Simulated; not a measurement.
# EuAlSi (P-6m2): equation of state, part 4 of 4

Aim: the bulk modulus of EuAlSi (P-6m2) from energies at several volumes around the relaxed one, with shape and atoms relaxed at each.

DFT r²SCAN, scalar-relativistic, plane waves, PAW.

## (5) Volume × 1.040

File input.yaml:

```yaml
crystal:
  lattice:
    - [4.2649547115, 0.0, 0.0]
    - [-2.1324773558, 3.6935591262, 0.0]
    - [0.0, 0.0, 4.5208248798]
  atoms:
    - { symbol: Eu, position: [0.0, 0.0, 0.0], spin: 7.53 }
    - { symbol: Al, position: [0.6666666667, 0.3333333333, 0.5] }
    - { symbol: Si, position: [0.3333333333, 0.6666666667, 0.5] }
basis:
  ecutwfc: 500
  ecutrho_ratio: 4
kpoints:
  mp_grid: { grid: [12, 12, 10] }
hamiltonian:
  xc: r2scan
scf:
  occupations: { method: gaussian, width: 0.05 }
output:
  forces: true
  stress: true
  eigenvalues: true
  populations: true
magnetization:
  spin_polarized: true
relax:
  f_tol: 0.01
  max_steps: 40
  cell: { stress_tol: 0.1, fix: [volume] }
```

On the command line:

```console
$ dft run input.yaml --threads 2 --pin off --max-ram 5120MiB --backend cpu --events-out ev --progress --plain --runs-dir out
```

What it wrote:

```text
Warning: where an SCF of this run starts from atoms to list the orders of its open shells, Eu (site 0, from 0) starts with 6.32 μB on its 4f shell and 0.68 μB on its 5d shell, in the place of the 7.53 μB that the deck gives it: its open shells can hold no more by Hund's first rule. To start from spheres of the given moment, type scf.initial_density.shell_occupations: []
Warning: RAYON_NUM_THREADS=2 ignored (pool sized by the plan → 2); use --threads N
Eu: projections on atomic orbitals take those of the free atom [Kr 4d10] 4f7 5s2 5p6 5d0 6s2, of charge +0.00 (hamiltonian.pseudopotentials.projection_atoms); the dataset's partial waves leave at most 1.0e-3 of an orbital's norm unspanned inside its sphere
Engine: dft, x86_64-unknown-linux-gnu
Pseudopotentials: kind: paw
Pseudopotential: Eu, paw, valence charge 17, recommended cutoff 500 eV (meta_gga), Eu.paw
Pseudopotential: Al, paw, valence charge 3, recommended cutoff 500 eV (meta_gga), Al.paw
Pseudopotential: Si, paw, valence charge 4, recommended cutoff 500 eV (meta_gga), Si.paw
Functional definition: r2SCAN
  parameter k0 = 0.174
  parameter k1 = 0.065
  parameter a1 = 4.9479
  exchange = r2scan_x(k0 = k0, k1 = k1, a1 = a1)
  correlation = r2scan_c
Crystal: 3 atoms, lattice volume = 71.216 Å³
Basis set: ecut = 500 eV, 1823 PW (Γ), exchange–correlation on 128×128×144 points (64 copies of the dense FFT grid, shifted against one another)
Bands: 20, of which v1, the nominal top of the filled ones, is band 12 counted from 1 (11 counted from 0)
Symmetry: 12 space group operations
Space group: P-6m2 (ITA 187), of the structure as read, at distance tolerance 4.1e-5 Å
Magnetic group: BNS 187.209 (UNI 1439), of the structure as read, at distance tolerance 4.1e-5 Å
k-points: 114 of 1440 (time reversal used)
Non-local potential: Eu, projectors of the file, l = 0: 3, l = 1: 2, l = 2: 2, l = 3: 3
Non-local potential: Al, projectors of the file, l = 0: 2, l = 1: 2, l = 2: 1
Non-local potential: Si, projectors of the file, l = 0: 2, l = 1: 2, l = 2: 2
PAW form: soft (Blöchl's): semilocal exchange-correlation on the pseudo side does not see the compensation charge
PAW frozen core: Eu, regenerated for the run's functional (the file was generated under x = pbe(κ = 0.804, μ = 0.2195149727645171), c = pbe(β = 0.06672455060314922))
PAW frozen core: Al, regenerated for the run's functional (the file was generated under x = pbe(κ = 0.804, μ = 0.2195149727645171), c = pbe(β = 0.06672455060314922))
PAW frozen core: Si, regenerated for the run's functional (the file was generated under x = pbe(κ = 0.804, μ = 0.2195149727645171), c = pbe(β = 0.06672455060314922))
PAW one-centre angular grid: Eu, 2702 points (default); XC on 160 Gauss nodes
PAW one-centre angular grid: Al, 302 points (default); XC on 160 Gauss nodes
PAW one-centre angular grid: Si, 302 points (default); XC on 160 Gauss nodes
Initial density: superposition of atomic densities (chi_scale 0.1, normalization cell)
Starting moments: Σ|m| = 7.53 μB on 1 of 3 sites
Initial wavefunctions: pseudopotential atomic-orbital guess
Functional: x = r2scan, c = r2scan; τ floored in thin density (d = 2e-4 eV/Å³)
iter 1 solved again at ethr=2.43e-3 eV; its pass at ethr=3.10e-3 eV (dr2=5.84e-1 eV) is discarded
SCF iter   1: F=—  HF=-9960.514343 eV  |F-HF|=—  |Δ(HF+E_count)|=         —  Δρ=3.30e-2 (↑3.30e-2 ↓2.09e-2)  dr2=5.91e-1  dr2_τ=4.16e-3  dr2_m=3.70e-1  M=6.930 μB ∫|m|=6.979 μB  β_m=1.00  ethr=2.43e-3  ⟨swp⟩=2.1  Hψ=33141  notcnv=0
Mixer restart at iter 1: flushing history
preconditioner: auto → Kerker (q_TF=auto, 2.276 Å⁻¹)  [metal: Δε(μ)=0.004 eV  Ē_g=6.650 eV  σ=0.050 eV  W_gap=0.04  n_scr=20 (ndim 8)  ℏωp=17.6 eV  f_vac=0.000  D(μ)=4.94/eV (n_scr^D=58)]
spin=Collinear: Kerker preconditioning applied to the charge; magnetization (m = ρ↑ − ρ↓) channel mixes plain (no charge-response kernel on spin).
SCF iter   2: F=—  HF=-9960.823201 eV  |F-HF|=—  |Δ(HF+E_count)|=   3.09e-1  Δρ=1.05e-2 (↑1.05e-2 ↓1.03e-2)  dr2=3.52e-1  dr2_τ=4.29e-3  dr2_m=1.62e-3  M=6.905 μB ∫|m|=6.987 μB  β_m=1.00  ethr=2.43e-3  ⟨swp⟩=2.6  Hψ=10226  notcnv=0  defer=201  κ⁻¹=1.0e0(r=1)
SCF iter   3: F=—  HF=-9960.967720 eV  |F-HF|=—  |Δ(HF+E_count)|=   1.45e-1  Δρ=8.06e-3 (↑8.06e-3 ↓7.79e-3)  dr2=2.00e-1  dr2_τ=6.32e-4  dr2_m=4.06e-4  M=6.931 μB ∫|m|=7.032 μB  β_m=1.00  ethr=1.47e-3  ⟨swp⟩=2.8  Hψ=8148  notcnv=0  defer=203  κ⁻¹=6.3e-2(r=2)
SCF iter   4: F=—  HF=-9961.255912 eV  |F-HF|=—  |Δ(HF+E_count)|=   2.88e-1  Δρ=4.22e-3 (↑4.22e-3 ↓2.32e-3)  dr2=2.88e-2  dr2_τ=1.97e-4  dr2_m=1.35e-3  M=7.050 μB ∫|m|=7.176 μB  β_m=1.00  ethr=8.34e-4  ⟨swp⟩=3.3  Hψ=10149  notcnv=0  defer=232  κ⁻¹=9.1e-3(r=3)
SCF iter   5: F=—  HF=-9961.281051 eV  |F-HF|=—  |Δ(HF+E_count)|=   2.51e-2  Δρ=4.13e-3 (↑4.13e-3 ↓2.24e-3)  dr2=3.22e-2  dr2_τ=1.14e-4  dr2_m=8.45e-4  M=7.076 μB ∫|m|=7.195 μB  β_m=1.00  ethr=1.20e-4  ⟨swp⟩=2.0  Hψ=6885  notcnv=0  defer=257  κ⁻¹=4.2e-4(r=4)
SCF iter   6: F=—  HF=-9961.264083 eV  |F-HF|=—  |Δ(HF+E_count)|=   1.70e-2  Δρ=4.76e-3 (↑4.76e-3 ↓2.23e-3)  dr2=3.74e-2  dr2_τ=1.10e-4  dr2_m=1.51e-3  M=7.063 μB ∫|m|=7.187 μB  β_m=1.00  ethr=1.20e-4  ⟨swp⟩=1.9  Hψ=5655  notcnv=0  defer=257  κ⁻¹=3.4e-4(r=5)
SCF iter   7: F=—  HF=-9961.361002 eV  |F-HF|=—  |Δ(HF+E_count)|=   9.69e-2  Δρ=1.11e-3 (↑1.11e-3 ↓7.67e-4)  dr2=3.54e-3  dr2_τ=2.76e-5  dr2_m=9.14e-5  M=7.178 μB ∫|m|=7.273 μB  β_m=1.00  ethr=1.20e-4  ⟨swp⟩=4.2  Hψ=11781  notcnv=0  defer=273  κ⁻¹=4.5e-5(r=6)
SCF iter   8: F=—  HF=-9961.361897 eV  |F-HF|=—  |Δ(HF+E_count)|=   8.95e-4  Δρ=6.69e-4 (↑6.44e-4 ↓6.69e-4)  dr2=1.30e-3  dr2_τ=8.38e-6  dr2_m=1.08e-5  M=7.186 μB ∫|m|=7.284 μB  β_m=1.00  ethr=1.47e-5  ⟨swp⟩=2.4  Hψ=9992  notcnv=0  defer=294  κ⁻¹=4.4e-5(r=7)
SCF iter   9: F=—  HF=-9961.362199 eV  |F-HF|=—  |Δ(HF+E_count)|=   3.02e-4  Δρ=2.97e-4 (↑2.88e-4 ↓2.97e-4)  dr2=2.57e-4  dr2_τ=1.78e-6  dr2_m=1.89e-5  M=7.185 μB ∫|m|=7.285 μB  β_m=1.00  ethr=5.41e-6  ⟨swp⟩=2.7  Hψ=8429  notcnv=0  defer=296  κ⁻¹=4.3e-5(r=8)
SCF iter  10: F=—  HF=-9961.362066 eV  |F-HF|=—  |Δ(HF+E_count)|=   1.33e-4  Δρ=4.36e-4 (↑4.36e-4 ↓1.23e-4)  dr2=1.56e-4  dr2_τ=3.41e-7  dr2_m=2.65e-5  M=7.190 μB ∫|m|=7.287 μB  β_m=1.00  ethr=1.07e-6  ⟨swp⟩=2.5  Hψ=8692  notcnv=0  defer=297  κ⁻¹=5.4e-5(r=8)
SCF iter  11: F=—  HF=-9961.362253 eV  |F-HF|=—  |Δ(HF+E_count)|=   1.87e-4  Δρ=2.31e-4 (↑2.31e-4 ↓1.02e-4)  dr2=5.62e-5  dr2_τ=2.14e-7  dr2_m=6.50e-6  M=7.187 μB ∫|m|=7.284 μB  β_m=1.00  ethr=6.49e-7  ⟨swp⟩=2.0  Hψ=7948  notcnv=0  defer=297  κ⁻¹=1.4e-5(r=8)
SCF iter  12: F=—  HF=-9961.362312 eV  |F-HF|=—  |Δ(HF+E_count)|=   5.87e-5  Δρ=6.37e-5 (↑6.37e-5 ↓5.16e-5)  dr2=8.87e-6  dr2_τ=5.04e-8  dr2_m=5.71e-7  M=7.185 μB ∫|m|=7.281 μB  β_m=1.00  ethr=2.34e-7  ⟨swp⟩=2.0  Hψ=7811  notcnv=0  defer=293  κ⁻¹=1.1e-5(r=8)
SCF iter  13: F=—  HF=-9961.362322 eV  |F-HF|=—  |Δ(HF+E_count)|=   9.91e-6  Δρ=1.04e-4 (↑1.04e-4 ↓2.77e-5)  dr2=7.72e-6  dr2_τ=8.76e-9  dr2_m=1.68e-6  M=7.184 μB ∫|m|=7.281 μB  β_m=1.00  ethr=3.70e-8  ⟨swp⟩=2.0  Hψ=7598  notcnv=0  defer=293  κ⁻¹=2.1e-5(r=8)
SCF iter  14: F=—  HF=-9961.362327 eV  |F-HF|=—  |Δ(HF+E_count)|=   5.07e-6  Δρ=1.72e-5 (↑1.18e-5 ↓1.72e-5)  dr2=3.61e-7  dr2_τ=3.09e-9  dr2_m=5.75e-8  M=7.185 μB ∫|m|=7.282 μB  β_m=1.00  ethr=3.22e-8  ⟨swp⟩=2.0  Hψ=7310  notcnv=0  defer=293  κ⁻¹=5.9e-6(r=8)
SCF iter  15: F=—  HF=-9961.362327 eV  |F-HF|=—  |Δ(HF+E_count)|=   5.71e-7  Δρ=8.39e-6 (↑8.31e-6 ↓8.39e-6)  dr2=7.14e-8  dr2_τ=1.94e-9  dr2_m=1.29e-8  M=7.185 μB ∫|m|=7.282 μB  β_m=1.00  ethr=1.50e-9  ⟨swp⟩=2.0  Hψ=6983  notcnv=0  defer=293  κ⁻¹=2.6e-5(r=8)
SCF iter  16: F=—  HF=-9961.362327 eV  |F-HF|=—  |Δ(HF+E_count)|=   2.21e-7  Δρ=7.13e-6 (↑7.13e-6 ↓3.65e-6)  dr2=4.16e-8  dr2_τ=5.02e-10  dr2_m=3.74e-9  M=7.185 μB ∫|m|=7.282 μB  β_m=1.00  ethr=2.98e-10  ⟨swp⟩=2.6  Hψ=7506  notcnv=0  defer=293  κ⁻¹=8.3e-6(r=8)
SCF iter  17: F=—  HF=-9961.362327 eV  |F-HF|=—  |Δ(HF+E_count)|=  2.04e-10  Δρ=2.35e-6 (↑2.35e-6 ↓2.05e-6)  dr2=6.17e-9  dr2_τ=1.29e-10  dr2_m=9.98e-10  M=7.185 μB ∫|m|=7.282 μB  β_m=1.00  ethr=1.73e-10  ⟨swp⟩=2.0  Hψ=7301  notcnv=0  defer=293  κ⁻¹=2.9e-6(r=8)
SCF iter  18: F=-9961.362327 eV  HF=-9961.362327 eV  |F-HF|=3.02e-8  |Δ(HF+E_count)|=   2.50e-8  Δρ=6.84e-6 (↑6.84e-6 ↓7.85e-7)  dr2=3.60e-8  dr2_τ=1.75e-11  dr2_m=7.66e-9  M=7.185 μB ∫|m|=7.282 μB  ethr=2.57e-11  ⟨swp⟩=6.9  Hψ=19646  notcnv=0
SCF 1 converged in 18 iterations: F = -9961.362327 eV  dr2 = 3.60e-8
relax step   1: F+E_penalty+E_count = -9961.36232745 eV  Δ(F+E_penalty+E_count) = +0.000e0 eV  max|allowed force component| = 6.399e-17 eV/Å  Δτ_max = 0.0000 Å  P = -2.233 GPa  Ω = 71.216 Å³  fix = [volume]  reactions: volume -2.233 GPa  (18 SCF iters, dr2 threshold 1.00e-7 eV, accepted)
[... 18 lines left out ...]
relax step   2: F+E_penalty+E_count = -9961.36336384 eV  Δ(F+E_penalty+E_count) = -1.036e-3 eV  max|allowed force component| = 4.318e-17 eV/Å  Δτ_max = 0.0000 Å  P = -2.045 GPa  Ω = 71.216 Å³  energy of the carried Pulay correction = +1.879e-6 eV  fix = [volume]  reactions: volume -2.045 GPa  (9 SCF iters, dr2 threshold 3.00e-7 eV, accepted)
[... 14 lines left out ...]
relax step   3: F+E_penalty+E_count = -9961.36336175 eV  Δ(F+E_penalty+E_count) = +2.089e-6 eV  max|allowed force component| = 5.782e-17 eV/Å  Δτ_max = 0.0000 Å  P = -2.046 GPa  Ω = 71.216 Å³  fix = [volume]  reactions: volume -2.046 GPa  stress off target by 7.13e-2 GPa on what of the cell is left free  SCF on the basis re-selected at this cell (its energy is not comparable with the rows above)  (9 SCF iters)
basis re-selected at this cell: Δ(F+E_penalty+E_count) = +2.089e-6 eV, ΔP = -0.001 GPa vs the last step (what re-selecting the basis moved, of the pressure what is left beyond the Pulay correction that the steps carried, after the strain that the cell walked since its last selection, with what the two solves' SCF thresholds leave and, on support functions, any second-order correction that the steps lacked; it is no measure of the basis error at this ecutwfc). This SCF's stress stands 7.13e-2 GPa from its target on what of the cell is left free (relax.cell.stress_tol is 1.00e-1 GPa) and its largest allowed force component is 5.78e-17 eV/Å (relax.f_tol is 1.00e-2 eV/Å): within both
SCF converged after 9 iterations
Stability not checked: this state was not tested for a lower state beside it, because the mixer in use, unlike msr1, does not test its closes by its own steps (another_mixer; see scf.mixing.algorithm and scf.lower_state_search)
Magnetization: 7.1898 μB (15.5949 up, 8.4051 down)
Absolute magnetization: 7.2852 μB (∫|ρ↑−ρ↓|, with the PAW one-centre terms)
Spin contamination: 0.0203 ħ² per cell (⟨S²⟩ above its minimum at these occupations)
Per-site moments (μB) at R_I (Å): [(6.8545679240166, 1.3801849169767206), (0.007065666561227741, 1.0130496298337723), (-0.019899411173290076, 1.0130496298337723)]
Free energy (F): -9961.363362 eV
Harris-Foulkes:  -9961.363362 eV  (|F-HF|=2.73e-11)
Internal energy: -9961.361392 eV  (E = F + TS)
E sigma→0 (E₀):  -9961.362377 eV
Entropy (-TS):   -0.001970 eV (-0.657 meV/atom)
Fermi energy:    8.991916 eV
--- Per-component energies (eV) ---
  E_band       = -23.294710
  E_kinetic    = 415.500272
  E_local      = -2281.426681  (includes V_loc(G=0)·N_el)
  E_nonlocal   = 502.705425
  E_hartree    = 926.806017
  E_xc         = -259.600675
  E_vxc        = -306.597543  (∫ρ·V_xc dr)
  E_paw        = -7397.724633  (= ΣΔE_a)
  E_vpaw       = -223.209598  (= ΣTr[D̂ρ^β])
  E_aug_tail   = 0.000004  (compensation charges beyond the density's cutoff)
  E_vtau       = 16.121546  (kinetic-family band-sum trace: ∫τ·v_τ [+ j·A + Jᵃ·Aᵃ] dr)
  E_ewald      = -1867.765322
  E_core_change = 0.144202  (= ΣΔE_core)
  E_smearing   = -0.001970  (= −TS)
  E_closure    = 0.000000  (closes the sum)
  Σ components = -9961.363362   (vs F -9961.363362, Δ=0.00e0)
--- Forces (eV/Å), atoms counted from 1 ---
  atom   1  Eu    -0.00000000     0.00000000     0.00000000
  atom   2  Al    -0.00000000     0.00000000     0.00000000
  atom   3  Si     0.00000000    -0.00000000     0.00000000
  max |Σ_I F_I| component: 4.86e-17 eV/Å
--- Stress (GPa, compression-positive) ---
       -2.081919      -0.000000       0.000000
       -0.000000      -2.081919       0.000000
        0.000000       0.000000      -1.975028
  P = ⅓ Tr σ = -2.0463 GPa (-20.463 kbar)
--- Band table (eV; the first three rows and the last of 228) ---
  k-point 0 ↑: bands = ["-33.6089", "-11.8177", "-11.6729", "-11.6729", "-1.3947", "7.1920", "7.2908", "7.2908", "8.1261", "8.5363", "8.5363", "8.5470", "8.6307", "8.6307", "8.6689", "8.8796", "10.1619", "11.5151", "11.5151", "12.4987"]
  k-point 1 ↑: bands = ["-33.6087", "-11.8265", "-11.6722", "-11.6722", "-1.3330", "6.6126", "7.3207", "7.3207", "8.3629", "8.5411", "8.5411", "8.5835", "8.6492", "8.6492", "8.6690", "9.1963", "10.2101", "11.0539", "11.0539", "12.8681"]
  k-point 2 ↑: bands = ["-33.6083", "-11.8493", "-11.6706", "-11.6706", "-1.1627", "5.7429", "7.4005", "7.4005", "8.4693", "8.5572", "8.5572", "8.6066", "8.6691", "8.7061", "8.7061", "9.9882", "10.3513", "10.4487", "10.4487", "12.3206"]
  k-point 113 ↓: bands = ["-29.9381", "-9.2331", "-9.1495", "-9.1476", "0.8806", "2.8625", "5.5792", "7.3582", "8.4066", "11.8168", "13.3612", "13.5000", "14.1390", "14.6276", "14.6903", "14.7153", "15.0050", "15.0241", "15.3040", "15.3908"]
--- Relaxed structure (2 steps of the walk, 2 accepted, 1 SCFs on fresh bases) ---
  F+E_penalty+E_count = -9961.36336175 eV   max|allowed force component| = 5.782e-17 eV/Å   (the final SCF, on the basis selected at the relaxed cell)
  cell:  # Å, volume = 71.2159 Å³
    - [4.253705283541668, 2.8791178501472e-11, 0.0]
    - [-2.1268526417957685, 3.683816835744777, 0.0]
    - [0.0, 0.0, 4.544768213347797]
  atoms:
    - { symbol: Eu, position: [-1.5983811024422075e-34, -1.390478129512371e-34, 0.0] }
    - { symbol: Al, position: [0.6666666666666667, 0.3333333333333333, 0.5] }
    - { symbol: Si, position: [0.33333333333333337, 0.6666666666666667, 0.5] }
--- Löwdin populations: 3 sites ---
  site symbol       q [e]    m [muB]
     0     Eu     16.7833     7.1550
     1     Al      2.9423     0.0631
     2     Si      4.2023    -0.0433
  spilling = 0.003008 (of n_electrons = 24.000000)
```

It took 2.3 min on 2 threads of Intel Xeon 6975P-C (Granite Rapids), shared host; peak memory 0.9 GiB.

Relaxation path:

| step | energy from step 1 (meV/atom) | largest force component (eV/Å) | pressure (GPa) | volume (Å³/atom) |
| --- | --- | --- | --- | --- |
| 1 | 0.0 | 0.000 | -2.23 | 23.739 |
| 2 | -0.3 | 0.000 | -2.05 | 23.739 |
| 3 | -0.3 | 0.000 | -2.05 | 23.739 |

Step 1 is the start. Step 3 repeats the geometry before it on a plane-wave basis chosen anew for the final cell, which leaves the energy as it was. The run keeps the 12 symmetry operations that it found, so it can't reach a distortion that breaks them.

Result: volume 23.739 Å³/atom, pressure -2.05 GPa, metallic, moments in the atoms' spheres Eu 6.85 μB.

## (6) Energy and pressure against volume

Energies have the smearing extrapolated to zero and count from the lowest point.

| volume (Å³/atom) | energy (meV/atom) | pressure (GPa) | gap (eV) | moment of atom 1 (μB) |
| --- | --- | --- | --- | --- |
| 21.913 | 6.74 | 2.46 | metal | 6.80 |
| 22.369 | 1.62 | 1.18 | metal | 6.82 |
| 22.826 | 0.00 | -0.02 | metal | 6.83 |
| 23.282 | 1.57 | -1.09 | metal | 6.84 |
| 23.739 | 6.01 | -2.05 | metal | 6.86 |

volume (Å³/atom), energy (meV/atom) and a bar:
```
    21.91        6.7 ##############################
    22.37        1.6 #######
    22.83        0.0 
    23.28        1.6 #######
    23.74        6.0 ###########################
```

## (7) What came out

This closing draws on all 4 parts.

| quantity | value |
| --- | --- |
| V0 | 22.822 Å³/atom |
| B0 | 56 GPa |
| B0′ | 3.9 |
| scatter of the fit | 0.003 meV/atom |

In words: A third-order Birch–Murnaghan fit puts the minimum at 22.82 Å³/atom with a bulk modulus of 56 GPa. One per cent of compression takes about 0.56 GPa. The moment on atom 1 grows from 6.80 to 6.86 μB on expansion. These are values at 0 K without zero-point motion. No U acts on the 4f shell, so its levels can lie too near the Fermi level. Spin–orbit coupling is left out, though the cell holds Eu; it splits the 4f levels.
